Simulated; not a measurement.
# C: interstitial Si, part 3 of 4

What does interstitial Si do to the electrons of C (P6_3mc host)? The defect is relaxed in a supercell and its densities are compared with the perfect crystal's.

DFT PBE, scalar-relativistic, plane waves, PAW. The steps go on from the part before.

### Step 5. Energy-resolved densities of the defect cell

The COD entry's cell or inner coordinates are ideal or old and differ from later refinements, so a difference from it is no clean test against experiment.

File input.yaml:

```yaml
crystal:
  lattice:
    - [3.705, -2.139083, -6.79]
    - [3.705, -2.139083, 6.79]
    - [-7.41, -4.278165, 0.0]
  atoms:
    - { symbol: C, position: [-0.0093226192, 0.0011283895, -0.0005661364] }
    - { symbol: C, position: [0.4865086406, 0.5054480285, 0.0012091615] }
    - { symbol: C, position: [0.6435260549, 0.6835830188, 0.8339307775] }
    - { symbol: C, position: [0.158749785, 0.1678733461, 0.8335120273] }
    - { symbol: C, position: [0.3092774349, 0.3473900449, 0.6666102429] }
    - { symbol: C, position: [0.8215724119, 0.8408909456, 0.6666098942] }
    - { symbol: C, position: [-0.0081377797, 0.0009675211, 0.4997088865] }
    - { symbol: C, position: [0.4761507645, 0.5163095599, 0.4992745657] }
    - { symbol: C, position: [0.657868129, 0.6682966813, 0.333780562] }
    - { symbol: C, position: [0.1518800572, 0.1708633663, 0.3320038152] }
    - { symbol: C, position: [0.3233568822, 0.3342069115, 0.1666478108] }
    - { symbol: C, position: [0.8233457823, 0.8341351793, 0.166569602] }
    - { symbol: C, position: [0.7647193696, 0.247092107, 0.0007685976] }
    - { symbol: C, position: [0.261181631, 0.7510065604, -2.1514e-05] }
    - { symbol: C, position: [0.4253620164, 0.9194887446, 0.8333795615] }
    - { symbol: C, position: [0.9422827517, 0.4062813317, 0.8349294639] }
    - { symbol: C, position: [0.0964059441, 0.5834567852, 0.6665000298] }
    - { symbol: C, position: [0.6034461457, 0.0715620442, 0.6664971391] }
    - { symbol: C, position: [0.7738700077, 0.2378151457, 0.4980652803] }
    - { symbol: C, position: [0.2584945295, 0.7526061094, 0.4996337249] }
    - { symbol: C, position: [0.4304725496, 0.912784125, 0.3322245906] }
    - { symbol: C, position: [0.9276990488, 0.4175373778, 0.3330233812] }
    - { symbol: C, position: [0.0951521887, 0.5834628914, 0.1667934458] }
    - { symbol: C, position: [0.594877773, 0.083159027, 0.1662125964] }
    - { symbol: C, position: [0.1594365056, 0.1656611659, -7.8257e-05] }
    - { symbol: C, position: [0.6511921919, 0.6740928378, 0.0011704217] }
    - { symbol: C, position: [0.8189713525, 0.841826881, 0.8333458551] }
    - { symbol: C, position: [0.3177346455, 0.3394977463, 0.8339963735] }
    - { symbol: C, position: [0.4590574946, 0.5307587507, 0.6666113301] }
    - { symbol: C, position: [0.9912513632, 0.0007452801, 0.6666092991] }
    - { symbol: C, position: [0.15033747, 0.1721159305, 0.499220892] }
    - { symbol: C, position: [0.6522264328, 0.6750931016, 0.4998726803] }
    - { symbol: C, position: [0.8261490698, 0.8323284848, 0.3332954067] }
    - { symbol: C, position: [0.316592028, 0.3395611117, 0.3320401053] }
    - { symbol: C, position: [0.4902962511, 0.5017222087, 0.1667500517] }
    - { symbol: C, position: [0.9901497936, 0.0015794962, 0.1664659514] }
    - { symbol: C, position: [0.5938471835, 0.084340781, 9.01251e-05] }
    - { symbol: C, position: [0.0992926185, 0.5804387889, 0.0005508231] }
    - { symbol: C, position: [0.259339806, 0.7529746434, 0.8333198775] }
    - { symbol: C, position: [0.7727697165, 0.2392589379, 0.8348028072] }
    - { symbol: C, position: [0.9406005267, 0.4076254595, 0.6664962758] }
    - { symbol: C, position: [0.4280756154, 0.9158246871, 0.6665073555] }
    - { symbol: C, position: [0.6044920796, 0.0709010426, 0.4981878838] }
    - { symbol: C, position: [0.0925192894, 0.5861552285, 0.499683991] }
    - { symbol: C, position: [0.2602680462, 0.7507350724, 0.3329171487] }
    - { symbol: C, position: [0.7652572674, 0.2463802496, 0.3324533522] }
    - { symbol: C, position: [0.9282607495, 0.4168703592, 0.1668699448] }
    - { symbol: C, position: [0.4279126566, 0.9164747102, 0.166128238] }
    - { symbol: Si, position: [0.6257797628, 0.3945205746, 0.6663577571] }
magnetization:
  spin_polarized: true
basis:
  ecutwfc: 420
  fft_grid_basis: typed
kpoints:
  mp_grid: { grid: [2, 2, 2] }
hamiltonian:
  xc: pbe
  pseudopotentials: { kind: paw }
scf:
  occupations: { method: gaussian, width: 0.05 }
  n_extra_bands: 18
output:
  forces: true
  stress: false
  eigenvalues: true
  bader: false
  write_density: false
  volumetric_format: npy
  populations: true
  band_densities:
    - { e_range: [-0.25, 0.25] }
    - { e_range: [-1.2, 0.0] }
    - { e_range: [0.0, 1.2] }
  dos:
    e_range: [-30, 8]
    de: 0.02
    method: { smearing: { sigma: 0.03, scheme: gaussian } }
    projected: { site_lists: { C: [C], Si: [Si] } }
checkpoint:
  read: start.run
  write: ck
  compress: false
  write_wavefunctions: false
  write_every: 100000
```

Command:

```bash
> dft run input.yaml --threads 4 --pin off --max-ram 10240MiB --backend cpu --events-out ev --progress --plain --runs-dir out
```

Standard output, shortened:

```text
Warning: checkpoint.read: spin seed differs: saved 088abf338bf2…, current 4e2197ed297b…; the loaded state replaces the seed-built initial guess (but the starting_ns of a DFT+U solve that opens without the state's occupation matrices), so the run may converge into the producing seed's [...]
Warning: RAYON_NUM_THREADS=4 ignored (pool sized by the plan → 4); use --threads N
scf.n_extra_bands = 18 over 98 filled bands (N_el = 196.0): the run solves 116 bands
[...]
Pseudopotentials: kind: paw
Pseudopotential: C, paw, valence charge 4, recommended cutoff 420 eV (normal), C.paw
[...]
    41      C      3.9860    -0.0000
    42      C      3.9966    -0.0000
    43      C      3.9808    -0.0000
    44      C      3.9804    -0.0000
    45      C      3.9840    -0.0000
    46      C      3.9785    -0.0000
    47      C      3.9785    -0.0000
    48     Si      3.2851     0.0000
  spilling = 0.008618 (of n_electrons = 196.000000)
--- Band densities, each state counted as filled ---
  window                                       electrons  max residual (eV)  cut levels
  e_range: [-0.25, 0.25]             1.000000 + 1.000000             5.8e-5           0
  e_range: [-1.2, 0]                 1.750000 + 1.750000             1.5e-6           0
  e_range: [0, 1.2]                  4.125000 + 4.125000             7.1e-5           0
```

Run time: 14 s. Hardware: 4 threads of Intel Xeon 6975P-C (Granite Rapids), shared host; peak memory 1.8 GiB.

A state near the Fermi level.

The state is partly localised: about 55 % lies on the atoms within 3.2 Å of the site, which are 35 % of all atoms; the largest shares are on the Si atom at the site (15 %). Its character is C 2p (85 %) and Si 3p (15 %). The perfect supercell's gap is 0.0 eV at this level.

(Part 3 of 4 ends here.)
